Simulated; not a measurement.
# H2BrO (doublet): wave-function methods side by side at distance Br1–H2 along a hydrogen transfer = 1.616 Å, cc-pVDZ, part 2 of 2

Gaussian basis; cc-pVDZ, core rule «outside noble gas», up to 15 orbitals frozen. The steps go on from the part before.

## (9) CASSCF and MRCISD+Q, 3 electrons in 3 orbitals

Input file in.yaml:

```yaml
crystal:
  periodic: [false, false, false]
  atoms:
    - {symbol: Br, position_ang: [-2.014965, 0.234988, 0.000000]}
    - {symbol: H, position_ang: [-0.398965, 0.234988, 0.000000]}
    - {symbol: O, position_ang: [1.081035, 0.234988, 0.000000]}
    - {symbol: H, position_ang: [1.332894, -0.704963, 0.000000]}
basis:
  gaussian: {orbitals: cc-pVDZ}
magnetization: {spin_polarized: false, initial_magnetization: 1}
correlation: {method: fic_mrcisd_q, electrons: outside_noble_gas, active_space: {window: {electrons: 3, orbitals: 3}}}
```

Started as:

```
> dft run in.yaml --threads 1 --pin off --events-out ev --progress --plain --max-ram 2393MiB
```

The program printed, shortened:

```text
Functional definition: HF
  name "HF"
  cite "Fock, Z. Phys. 61, 126 (1930) doi:10.1007/BF01340294"
  parent pbe
[...]
531 factors; integrals over basis functions are off by at most 1.6e-3 eV
[...]
mean field -72065.08751039 eV, -2648.3431185362 hartree, gradient 1.9e-6 eV, S^2 0.750000; 10 other end points of the search recorded, 0 dependent functions left out
reference -72065.08751039 eV, -2648.3431185362 hartree; 23, 22 occupied and 28, 29 virtual orbitals, 531 factors
state -72065.70895207 eV, -2648.3659560966 hartree
contracted CI cycle   1: correlation 0.00000000 eV, 0.0000000000 hartree, residual 2.70e1 eV
contracted CI cycle   2: correlation -7.22738262 eV, -0.2656014125 hartree, residual 3.79e0 eV
contracted CI cycle   3: correlation -7.37796235 eV, -0.2711351154 hartree, residual 8.74e-1 eV
contracted CI cycle   4: correlation -7.38731985 eV, -0.2714789971 hartree, residual 2.25e-1 eV
[...]
contracted CI cycle   3: correlation -7.57794670 eV, -0.2784844049 hartree, residual 7.68e-1 eV
contracted CI cycle   4: correlation -7.58585672 eV, -0.2787750927 hartree, residual 1.79e-1 eV
contracted CI cycle   5: correlation -7.58631460 eV, -0.2787919192 hartree, residual 4.99e-2 eV
contracted CI cycle   6: correlation -7.58635451 eV, -0.2787933861 hartree, residual 1.81e-2 eV
contracted CI cycle   7: correlation -7.58635993 eV, -0.2787935853 hartree, residual 7.25e-3 eV
contracted CI cycle   8: correlation -7.58636080 eV, -0.2787936170 hartree, residual 2.53e-3 eV
contracted CI cycle   9: correlation -7.58636091 eV, -0.2787936212 hartree, residual 1.10e-3 eV
state -72065.44899130 eV, -2648.3564027144 hartree; corrected -72073.71546024 eV, -2648.6601898447 hartree
state -72065.53716461 eV, -2648.3596430238 hartree; corrected -72073.77681368 eV, -2648.6624445421 hartree
WARN: the results are in doubt because another end's mean lies 0.172 eV lower, and its corrected mean 0.003 eV higher
Total energy: -72073.77681368 eV, -2648.6624445421 hartree
In doubt: another end's mean lies 0.172 eV lower, and its corrected mean 0.003 eV higher
```

Run time: 8 s. Hardware: 1 thread of Arm Neoverse V1, shared host.

From the report: 5 determinants; active occupations 1.97, 1.00, 0.03. The program marks this result as in doubt; its last lines say why.

## (10) CASSCF and NEVPT2, 3 electrons in 3 orbitals

in.yaml, as its differences from that of step 9:

```diff
@@ -10,2 +10,2 @@
 magnetization: {spin_polarized: false, initial_magnetization: 1}
-correlation: {method: fic_mrcisd_q, electrons: outside_noble_gas, active_space: {window: {electrons: 3, orbitals: 3}}}
+correlation: {method: sc_nevpt2, electrons: outside_noble_gas, active_space: {window: {electrons: 3, orbitals: 3}}}
```

The command is unchanged.

The program printed, shortened:

```text
Functional definition: HF
  name "HF"
  cite "Fock, Z. Phys. 61, 126 (1930) doi:10.1007/BF01340294"
  parent pbe
[...]
531 factors; integrals over basis functions are off by at most 1.6e-3 eV
[...]
mean field -72065.08751039 eV, -2648.3431185362 hartree, gradient 1.9e-6 eV, S^2 0.750000; 10 other end points of the search recorded, 0 dependent functions left out
reference -72065.08751039 eV, -2648.3431185362 hartree; 23, 22 occupied and 28, 29 virtual orbitals, 531 factors
state -72065.70895207 eV, -2648.3659560966 hartree
state -72065.70895207 eV, -2648.3659560966 hartree; corrected -72072.98265481 eV, -2648.6332597419 hartree
state -72065.53716461 eV, -2648.3596430238 hartree
state -72065.53716461 eV, -2648.3596430238 hartree; corrected -72072.90581380 eV, -2648.6304358869 hartree
state -72065.70895207 eV, -2648.3659560966 hartree; corrected -72072.98265481 eV, -2648.6332597419 hartree
state -72065.44899130 eV, -2648.3564027144 hartree
state -72065.44899130 eV, -2648.3564027144 hartree; corrected -72072.94027949 eV, -2648.6317024777 hartree
state -72065.70895207 eV, -2648.3659560966 hartree; corrected -72072.98265481 eV, -2648.6332597419 hartree
the orbitals are reached from a further start. From the first start the search ends at -72065.53715867 eV, -2648.3596428056 hartree
Total energy: -72072.98265481 eV, -2648.6332597419 hartree
```

Run time: 7 s. Hardware: 1 thread of Arm Neoverse V1, shared host.

From the report: 5 determinants; active occupations 1.98, 1.00, 0.02.

## (11) CASSCF and MRCISD+Q, 15 electrons in 10 orbitals

in.yaml, as its differences from that of step 10:

```diff
@@ -10,2 +10,2 @@
 magnetization: {spin_polarized: false, initial_magnetization: 1}
-correlation: {method: sc_nevpt2, electrons: outside_noble_gas, active_space: {window: {electrons: 3, orbitals: 3}}}
+correlation: {method: fic_mrcisd_q, electrons: outside_noble_gas, active_space: {window: {electrons: 15, orbitals: 10}, shells: [{species: Br, l: s, shell: 4}, {species: Br, l: p, shell: 4}, {species: H, l: s, shell: 1}, {species: O, l: s, shell: 2}, {species: O, l: p, shell: 2}]}}
```

Launched as before.

The program printed, shortened:

```text
Functional definition: HF
  name "HF"
  cite "Fock, Z. Phys. 61, 126 (1930) doi:10.1007/BF01340294"
  parent pbe
[...]
909 factors; integrals over basis functions are off by at most 1.9e-7 eV
[...]
mean field -72065.08755441 eV, -2648.3431201538 hartree, gradient 1.8e-6 eV, S^2 0.750000; 10 other end points of the search recorded, 0 dependent functions left out
reference -72065.08755441 eV, -2648.3431201538 hartree; 23, 22 occupied and 28, 29 virtual orbitals, 909 factors
state -72066.51401069 eV, -2648.3955414552 hartree
contracted CI cycle   1: correlation 0.00000000 eV, 0.0000000000 hartree, residual 2.56e1 eV
contracted CI cycle   2: correlation -6.50731922 eV, -0.2391395706 hartree, residual 4.19e0 eV
contracted CI cycle   3: correlation -6.68742973 eV, -0.2457585096 hartree, residual 9.86e-1 eV
contracted CI cycle   4: correlation -6.70024532 eV, -0.2462294741 hartree, residual 2.84e-1 eV
contracted CI cycle   5: correlation -6.70112138 eV, -0.2462616687 hartree, residual 7.63e-2 eV
contracted CI cycle   6: correlation -6.70119658 eV, -0.2462644321 hartree, residual 2.28e-2 eV
contracted CI cycle   7: correlation -6.70120214 eV, -0.2462646363 hartree, residual 5.82e-3 eV
contracted CI cycle   8: correlation -6.70120250 eV, -0.2462646498 hartree, residual 1.54e-3 eV
state -72066.51401069 eV, -2648.3955414552 hartree; corrected -72073.76451489 eV, -2648.6619925701 hartree
Total energy: -72073.76451489 eV, -2648.6619925701 hartree
Checks for a lower state left out: starts, orbital_swaps
```

Wall time 10 s (1 thread of Arm Neoverse V1, shared host); peak memory 0.55 GiB.

From the report: 2,648 determinants; active occupations 2.00, 2.00, 2.00, 2.00, 2.00, 1.98, 1.98, 1.00, 0.03, 0.02.

## (12) CASSCF and NEVPT2, 15 electrons in 10 orbitals

Input file in.yaml:

```yaml
crystal:
  periodic: [false, false, false]
  atoms:
    - {symbol: Br, position_ang: [-2.014965, 0.234988, 0.000000]}
    - {symbol: H, position_ang: [-0.398965, 0.234988, 0.000000]}
    - {symbol: O, position_ang: [1.081035, 0.234988, 0.000000]}
    - {symbol: H, position_ang: [1.332894, -0.704963, 0.000000]}
basis:
  gaussian: {orbitals: cc-pVDZ}
magnetization: {spin_polarized: false, initial_magnetization: 1}
correlation: {method: sc_nevpt2, electrons: outside_noble_gas, active_space: {window: {electrons: 15, orbitals: 10}, shells: [{species: Br, l: s, shell: 4}, {species: Br, l: p, shell: 4}, {species: H, l: s, shell: 1}, {species: O, l: s, shell: 2}, {species: O, l: p, shell: 2}]}}
```

The command is unchanged.

The program printed, shortened:

```text
Functional definition: HF
  name "HF"
  cite "Fock, Z. Phys. 61, 126 (1930) doi:10.1007/BF01340294"
  parent pbe
[...]
909 factors; integrals over basis functions are off by at most 1.9e-7 eV
[...]
mean field -72065.08755441 eV, -2648.3431201538 hartree, gradient 1.8e-6 eV, S^2 0.750000; 10 other end points of the search recorded, 0 dependent functions left out
reference -72065.08755441 eV, -2648.3431201538 hartree; 23, 22 occupied and 28, 29 virtual orbitals, 909 factors
state -72066.51401069 eV, -2648.3955414552 hartree
state -72066.51401069 eV, -2648.3955414552 hartree; corrected -72072.21770905 eV, -2648.6051485037 hartree
Total energy: -72072.21770905 eV, -2648.6051485037 hartree
Checks for a lower state left out: starts, orbital_swaps
```

It took 7 s on 1 thread of Arm Neoverse V1, shared host.

From the report: 2,648 determinants; active occupations 2.00, 2.00, 2.00, 2.00, 2.00, 1.98, 1.98, 1.00, 0.03, 0.02.

## (13) Natural occupations

Natural occupations of the CASSCF valence state about the gap (report; correlated orbitals 4 to 10): 1.999, 1.999, 1.982, 1.975, 1.000, 0.026, 0.019. The count of effectively unpaired electrons, Σ n²(2 − n)², is 1.01; a single determinant of this spin has 1.

## (14) The ladder

The yardstick is UCCSDT(Q), where the cluster series has nearly closed. Rows without a time come out of other runs: HF, MP2 and CCSD of CCSD(T), CCSDT of CCSDT(Q), CASSCF and MRCISD of the multireference runs.

Differences are taken before rounding.

```
          method  energy from the lowest RHF (kJ/mol)  from UCCSDT(Q) (kJ/mol)   time
             RHF                                  0.0                   +844.3       
             UHF                                -11.1                   +833.2       
            RMP2                               -755.4                    +88.9       
            UMP2                               -755.4                    +88.9       
            CISD                               -763.2                    +81.1  7.5 s
           RCCSD                               -827.9                    +16.4       
           UCCSD                               -828.0                    +16.3       
        RCCSD(T)                               -841.1                     +3.1   10 s
        UCCSD(T)                               -841.2                     +3.1   15 s
         BCCD(T)                               -841.2                     +3.1   11 s
          RCCSDT                               -842.6                     +1.6       
          UCCSDT                               -842.7                     +1.6       
       RCCSDT(Q)                               -844.2                     +0.1   58 s
       UCCSDT(Q)                               -844.3                        0   57 s
     CASSCF pair                                -60.0                   +784.3       
     NEVPT2 pair                               -761.8                    +82.5    7 s
  CASSCF valence                               -137.6                   +706.6       
  NEVPT2 valence                               -688.0                   +156.3    7 s
  MRCISD valence                               -784.2                    +60.1       
MRCISD+Q valence                               -837.2                     +7.1   10 s
```

Among the levels timed on like hardware and quicker than the yardstick, those that no quicker one beats, quickest first: NEVPT2 valence (7 s, +156.3 kJ/mol); NEVPT2 pair (7 s, +82.5 kJ/mol); CISD (7.5 s, +81.1 kJ/mol); RCCSD(T) (10 s, +3.1 kJ/mol); BCCD(T) (11 s, +3.1 kJ/mol); UCCSD(T) (15 s, +3.1 kJ/mol).

Not comparable, so not listed: CASSCF and MRCISD+Q, 3 electrons in 3 orbitals (they don't share determinant, frozen orbitals or solution with the rows shown, or repeat one).

## (15) What came out

This closing draws on all 2 parts.

| quantity | value |
| --- | --- |
| UCCSDT(Q) below the RHF energy | -8.7502 eV |
| RMP2 from UCCSDT(Q) | +88.9 kJ/mol |
| UMP2 from UCCSDT(Q) | +88.9 kJ/mol |
| RCCSD from UCCSDT(Q) | +16.4 kJ/mol |
| RCCSD(T) from UCCSDT(Q) | +3.1 kJ/mol |
| UCCSD(T) from UCCSDT(Q) | +3.1 kJ/mol |
| RCCSDT(Q) from UCCSDT(Q) | +0.1 kJ/mol |
| NEVPT2 pair from UCCSDT(Q) | +82.5 kJ/mol |
| NEVPT2 valence from UCCSDT(Q) | +156.3 kJ/mol |
| MRCISD+Q valence from UCCSDT(Q) | +7.1 kJ/mol |
| levels within 1 kcal/mol (43 meV) | RCCSD(T), UCCSD(T), BCCD(T), RCCSDT, UCCSDT, RCCSDT(Q) |
| T1 diagnostic | 0.014 |
| effectively unpaired electrons | 1.01 |

RCCSD(T) lands +3.1 kJ/mol from the yardstick (0.4 % of the correlation energy). One determinant dominates. Of the multireference levels listed MRCISD+Q valence comes nearest in total energy (+7.1 kJ/mol), which doesn't show that its space is the better one. These misses are within one basis, not against nature; the frozen cores of restricted and unrestricted runs differ, which can shift their rows.

UCCSD(T) reaches 3.1 kJ/mol from the reference in 15 s, where UCCSDT(Q) took 57 s; the quickest level in the cost chart, NEVPT2 valence, takes 7 s and misses by 156.3 kJ/mol.
